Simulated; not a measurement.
# CoSi2: one atom moved over a plane

This session takes CoSi2 and sets out to map the energy of atom 2 (Si) over a plane.

Method: DFT PBEsol, scalar-relativistic, plane waves, PAW.

2 further runs of the same task are left out: 1 that didn't finish, 1 set aside as unsound or not needed.

## (1) Starting point

It takes space group Fm-3m (No. 225, cubic). The conventional cell has a = 5.313 Å, b = 5.313 Å, c = 5.313 Å, α = 90.00°, β = 90.00°, γ = 90.00°. Around Co (site symmetry m-3m) lie 8 Si at 2.30 Å. Around Si (site symmetry -43m) lie 4 Co at 2.30 Å.

Structure file:

```cif
data_structure
_symmetry_space_group_name_H-M 'Fm-3m'
_symmetry_Int_Tables_number 225
_cell_length_a 5.3125
_cell_length_b 5.3125
_cell_length_c 5.3125
_cell_angle_alpha 90.000
_cell_angle_beta 90.000
_cell_angle_gamma 90.000
_cell_volume 149.93
loop_
_atom_site_label
_atom_site_type_symbol
_atom_site_symmetry_multiplicity
_atom_site_Wyckoff_symbol
_atom_site_fract_x
_atom_site_fract_y
_atom_site_fract_z
_atom_site_occupancy
Co1 Co 4 a 0.00000 0.00000 0.00000 1
Si1 Si 8 c 0.25000 0.75000 0.75000 1
```

It is the result of an earlier relaxation at this level (volume 12.49 Å³/atom; gap on the mesh: none (metal)).

## (2) Zero of energy

Reference values: F = -6337.7259 eV; pressure -0.02 GPa; largest force 0.000 eV/Å; gap on the mesh none (metal). It was computed beforehand with the settings of the runs below.

## (3) Setting up one atom moved over a plane

Atom 2 (Si) is moved by p along (1.000, 0.000, 0.000) and q along (0.000, 1.000, 0.000) (Å), all else fixed; its images in the other cells move with it. Points alike by symmetry are run once.

## (4) Point p = -0.450, q = -0.450

Contents of input.yaml:

```yaml
crystal:
  lattice:
    - [0.0, 2.6562539604, 2.6562539604]
    - [2.6562539604, 0.0, 2.6562539604]
    - [2.6562539604, 2.6562539604, 0.0]
  atoms:
    - { symbol: Co, position: [0.0, 0.0, 0.0] }
    - { symbol: Si, position: [0.25, 0.25, 0.0805884879] }
    - { symbol: Si, position: [0.75, 0.75, 0.75] }
basis:
  ecutwfc: 420
kpoints:
  mp_grid: { grid: [16, 16, 16] }
hamiltonian:
  xc: pbesol
scf:
  occupations: { method: gaussian, width: 0.15 }
output:
  forces: true
  stress: true
  eigenvalues: true
```

Run with:

```
dft run input.yaml --threads 2 --pin off --max-ram 5120MiB --backend cpu --events-out ev --progress --plain --runs-dir out
```

Output, shortened:

```text
Warning: RAYON_NUM_THREADS=2 ignored (pool sized by the plan → 2); use --threads N
[...]
Pseudopotentials: kind: paw
Pseudopotential: Co, paw, valence charge 17, recommended cutoff 420 eV (normal), Co.paw
Pseudopotential: Si, paw, valence charge 4, recommended cutoff 420 eV (normal), Si.paw
Functional definition: PBEsol
[...]
Crystal: 3 atoms, lattice volume = 37.483 Å³
Basis set: ecut = 420 eV, 725 PW (Γ), exchange–correlation on 54×54×54 points (8 copies of the dense FFT grid, shifted against one another)
Bands: 17, of which v1, the nominal top of the filled ones, is band 13 counted from 1 (12 counted from 0)
Symmetry: 2 space group operations
Space group: Cm (ITA 8), of the structure as read, at distance tolerance 3.3e-5 Å
k-points: 1098 of 4096 (time reversal used)
[...]
SCF iter   1: F=—  HF=-6335.437599 eV  |F-HF|=—  |Δ(HF+E_count)|=         —  Δρ=1.66e-2  dr2=6.05e-2  ethr=1.77e-3  ⟨swp⟩=5.0  Hψ=97844  notcnv=0
[...]
SCF iter   7: F=-6335.428258 eV  HF=-6335.428258 eV  |F-HF|=1.44e-8  |Δ(HF+E_count)|=   5.84e-8  Δρ=1.79e-5  dr2=6.35e-8  ethr=4.00e-10  ⟨swp⟩=3.9  Hψ=82436  notcnv=0
[...]
SCF converged after 7 iterations
Free energy (F): -6335.428258 eV
[...]
E sigma→0 (E₀):  -6335.423029 eV
Entropy (-TS):   -0.010459 eV (-3.486 meV/atom)
Fermi energy:    13.285527 eV
[...]
--- Forces (eV/Å), atoms counted from 1 ---
  atom   1  Co    -4.20043337    -4.20043337    -5.50689770
  atom   2  Si     6.02161000     6.02161000     5.65634745
  atom   3  Si    -1.82122813    -1.82122813    -0.14963309
[...]
--- Stress (GPa, compression-positive) ---
       26.678095      10.468059      24.266153
       10.468059      26.678095      24.266153
       24.266144      24.266144      28.274556
  P = ⅓ Tr σ = 27.2102 GPa (272.102 kbar)
--- Band table (eV; the first three rows and the last of 1098) ---
  k-point 0: bands = ["-81.4215", "-45.2300", "-44.8053", "-44.7134", "-0.4139", "8.0952", "8.6916", "9.3377", "10.7337", "11.2601", "13.8456", "14.9368", "15.5243", "15.7905", "16.4641", "16.5730", "17.1242"]
[...]
```

Run time: 15 s. Hardware: 2 threads of Intel Xeon 6975P-C (Granite Rapids), shared host; peak memory 1 GiB.

## (5) A further run, with the input changed

input.yaml, as its differences from that of step 4:

```diff
@@ -15,7 +15,12 @@
   xc: pbesol
+  pseudopotentials: { kind: nc }
 scf:
   occupations: { method: gaussian, width: 0.15 }
+  max_iter: 100
 output:
   forces: true
+  eigenvalues: true
   stress: true
-  eigenvalues: true
+magnetization:
+  spin_polarized: true
+  spin_orbit: true
```

Run with:

```
dft run input.yaml --threads 2 --pin off --max-ram 5120MiB --backend cpu --events-out ev --progress --plain --runs-dir out
```

Output:

```text
Error: 2 input errors — fix all and re-run
  1. inconsistent input (magnetization.spin_orbit, magnetization.noncollinear): true requires noncollinear: true — spin–orbit coupling acts on 2-spinor wavefunctions; set both flags
  2. inconsistent input (magnetization.spin_orbit, hamiltonian.pseudopotentials.kind): true requires a fully-relativistic hamiltonian.pseudopotentials.kind (nc_fr or paw_fr), or kind: all_electron without datasets and paw, which then solves Dirac's equation on LAPW. paw_fr resolves this project's PAW files (source: dft) by j as it reads them
```

Wall time 0.02 s (2 threads of Intel Xeon 6975P-C (Granite Rapids), shared host); peak memory 0.037 GiB.

## (6) Why it ended so

The run ended at the input check. The line that matters: «2 input errors — fix all and re-run 1. inconsistent input (magnetization.spin_orbit, magnetization.noncollinear): true requires noncollinear: true — spin–orbit coupling acts on 2-spinor wavefunctions; set both flags»

In the input, magnetization.spin_orbit is true. The potentials chosen hold no spin-orbit term, or the run isn't non-collinear.

Fix: delete magnetization.spin_orbit (the default then holds).

## (7) p = -0.450, q = 0.000

input.yaml, as its differences from that of step 4:

```diff
@@ -7,3 +7,3 @@
     - { symbol: Co, position: [0.0, 0.0, 0.0] }
-    - { symbol: Si, position: [0.25, 0.25, 0.0805884879] }
+    - { symbol: Si, position: [0.3347057561, 0.1652942439, 0.1652942439] }
     - { symbol: Si, position: [0.75, 0.75, 0.75] }
```

Run with:

```
dft run input.yaml --threads 2 --pin off --max-ram 5120MiB --backend cpu --events-out ev --progress --plain --runs-dir out
```

Output, shortened:

```text
Warning: RAYON_NUM_THREADS=2 ignored (pool sized by the plan → 2); use --threads N
[...]
[... 4 set-up lines as earlier in the session ...]
[...]
Crystal: 3 atoms, lattice volume = 37.483 Å³
Basis set: ecut = 420 eV, 725 PW (Γ), exchange–correlation on 54×54×54 points (8 copies of the dense FFT grid, shifted against one another)
Bands: 17, of which v1, the nominal top of the filled ones, is band 13 counted from 1 (12 counted from 0)
Symmetry: 4 space group operations
Space group: Imm2 (ITA 44), of the structure as read, at distance tolerance 3.3e-5 Å
k-points: 621 of 4096 (time reversal used)
[...]
SCF iter   1: F=—  HF=-6336.700443 eV  |F-HF|=—  |Δ(HF+E_count)|=         —  Δρ=1.63e-2  dr2=6.01e-2  ethr=1.77e-3  ⟨swp⟩=5.0  Hψ=54993  notcnv=0
[...]
SCF iter   7: F=-6336.692093 eV  HF=-6336.692093 eV  |F-HF|=2.09e-8  |Δ(HF+E_count)|=   1.39e-7  Δρ=1.71e-5  dr2=4.68e-8  ethr=4.00e-10  ⟨swp⟩=4.3  Hψ=45323  notcnv=0
[...]
SCF converged after 7 iterations
Free energy (F): -6336.692093 eV
[...]
E sigma→0 (E₀):  -6336.686709 eV
Entropy (-TS):   -0.010769 eV (-3.590 meV/atom)
Fermi energy:    13.266638 eV
[...]
--- Forces (eV/Å), atoms counted from 1 ---
  atom   1  Co    -2.54778643    -0.00000000     0.00000000
  atom   2  Si     5.18223064     0.00000000    -0.00000000
  atom   3  Si    -2.63448805    -0.00000000     0.00000000
[...]
--- Stress (GPa, compression-positive) ---
       22.328726      -0.000000      -0.000000
       -0.000000       9.322764      18.442094
        0.000000      18.442094       9.322764
  P = ⅓ Tr σ = 13.6581 GPa (136.581 kbar)
--- Band table (eV; the first three rows and the last of 621) ---
  k-point 0: bands = ["-81.3582", "-45.0268", "-44.7559", "-44.7160", "-0.3173", "8.4613", "8.8484", "9.3380", "10.9577", "11.2912", "13.8940", "14.9137", "15.5886", "16.1732", "16.9359", "16.9935", "17.0295"]
[...]
```

Wall time 8.5 s (2 threads of Intel Xeon 6975P-C (Granite Rapids), shared host); peak memory 0.71 GiB.

## (8) Variant: hubbard.sites [{species: Co, l: d, u_eff: 2.0}], hubbard.double_counting amf

input.yaml, as its differences from that of step 7:

```diff
@@ -15,2 +15,3 @@
   xc: pbesol
+  hubbard: { sites: [{ species: Co, l: d, u_eff: 2.0 }], double_counting: amf }
 scf:
@@ -19,3 +20,3 @@
   forces: true
+  eigenvalues: true
   stress: true
-  eigenvalues: true
```

Run with:

```
dft run input.yaml --threads 2 --pin off --max-ram 5120MiB --backend cpu --events-out ev --progress --plain --runs-dir out
```

Output, shortened:

```text
Warning: RAYON_NUM_THREADS=2 ignored (pool sized by the plan → 2); use --threads N
Co: projections on atomic orbitals take those of the free atom [Ne] 3s2 3p6 3d7 4s2, of charge +0.00 (hamiltonian.pseudopotentials.projection_atoms); the dataset's partial waves leave at most 1.4e-6 of an orbital's norm unspanned inside its sphere
Si: projections on atomic orbitals take those of the free atom [Ne] 3s2 3p2, of charge +0.00 (hamiltonian.pseudopotentials.projection_atoms); the dataset's partial waves leave at most 6.1e-8 of an orbital's norm unspanned inside its sphere
[...]
[... 4 set-up lines as earlier in the session ...]
[...]
Crystal: 3 atoms, lattice volume = 37.483 Å³
[...]
SCF converged after 10 iterations
Free energy (F): -6336.716385 eV
[...]
E sigma→0 (E₀):  -6336.711095 eV
Entropy (-TS):   -0.010578 eV (-3.526 meV/atom)
Fermi energy:    13.261743 eV
[...]
DFT+U double counting: amf (around mean field; hamiltonian.hubbard.double_counting)
--- Forces (eV/Å), atoms counted from 1 ---
  atom   1  Co    -2.58550984    -0.00000000     0.00000000
  atom   2  Si     5.20358119     0.00000000    -0.00000000
  atom   3  Si    -2.61815878    -0.00000000     0.00000000
[...]
--- Stress (GPa, compression-positive) ---
       22.508106      -0.000000      -0.000000
       -0.000000       9.628793      18.769975
        0.000000      18.769975       9.628793
  P = ⅓ Tr σ = 13.9219 GPa (139.219 kbar)
--- Band table (eV; the first three rows and the last of 621) ---
  k-point 0: bands = ["-81.3644", "-45.0321", "-44.7605", "-44.7241", "-0.3152", "8.5053", "8.8768", "9.4033", "10.8618", "11.1542", "13.8992", "14.9155", "15.5978", "16.2019", "16.9515", "17.0249", "17.0329"]
[...]
Occupation matrices written to <dir>
```

Wall time 15 s (2 threads of Intel Xeon 6975P-C (Granite Rapids), shared host); peak memory 0.84 GiB.

```csv
run,ending,energy change,pressure (GPa),gap (eV),force (eV/Å),cycles,time
step 7,converged,0,13.7,0.00,5.18,7,8.5 s
variant,converged,-8.1 meV/atom (U changed: no physical gain or loss),13.9,0.00,5.20,10,15 s
```

Changing the Hubbard U moves the energy by -8.1 meV/atom, and the largest force goes from 5.18 to 5.20 eV/Å. The U term adds an energy of its own, so the shift says nothing about which run is better. Cost: 10 SCF cycles against 7, 15 s against 8.5 s.

## (9) Point p = -0.450, q = -0.225

input.yaml, as its differences from that of step 7:

```diff
@@ -7,3 +7,3 @@
     - { symbol: Co, position: [0.0, 0.0, 0.0] }
-    - { symbol: Si, position: [0.3347057561, 0.1652942439, 0.1652942439] }
+    - { symbol: Si, position: [0.292352878, 0.207647122, 0.1229413659] }
     - { symbol: Si, position: [0.75, 0.75, 0.75] }
```

Run with:

```
dft run input.yaml --threads 2 --pin off --max-ram 5120MiB --backend cpu --events-out ev --progress --plain --runs-dir out
```

Output, shortened:

```text
[...]
SCF converged after 7 iterations
Free energy (F): -6336.393075 eV
[...]
E sigma→0 (E₀):  -6336.387558 eV
Entropy (-TS):   -0.011034 eV (-3.678 meV/atom)
Fermi energy:    13.276286 eV
[...]
--- Forces (eV/Å), atoms counted from 1 ---
  atom   1  Co    -2.97529748    -2.24534112    -2.54701032
  atom   2  Si     5.41762731     2.70766739     2.59369673
  atom   3  Si    -2.44236135    -0.46232952    -0.04680391
[...]
--- Stress (GPa, compression-positive) ---
       23.312034       6.325813      11.674735
        6.325809      13.353915      20.213823
       11.674728      20.213820      14.244611
  P = ⅓ Tr σ = 16.9702 GPa (169.702 kbar)
--- Band table (eV; the first three rows and the last of 2052) ---
  k-point 0: bands = ["-81.3731", "-45.0767", "-44.7774", "-44.7060", "-0.3389", "8.3899", "8.7805", "9.3120", "10.9308", "11.2696", "13.8813", "14.9811", "15.6072", "16.1485", "16.6162", "16.8534", "17.1095"]
[...]
```

Wall time 29 s (2 threads of Intel Xeon 6975P-C (Granite Rapids), shared host); peak memory 1.6 GiB.

[end of part 1 of 2]
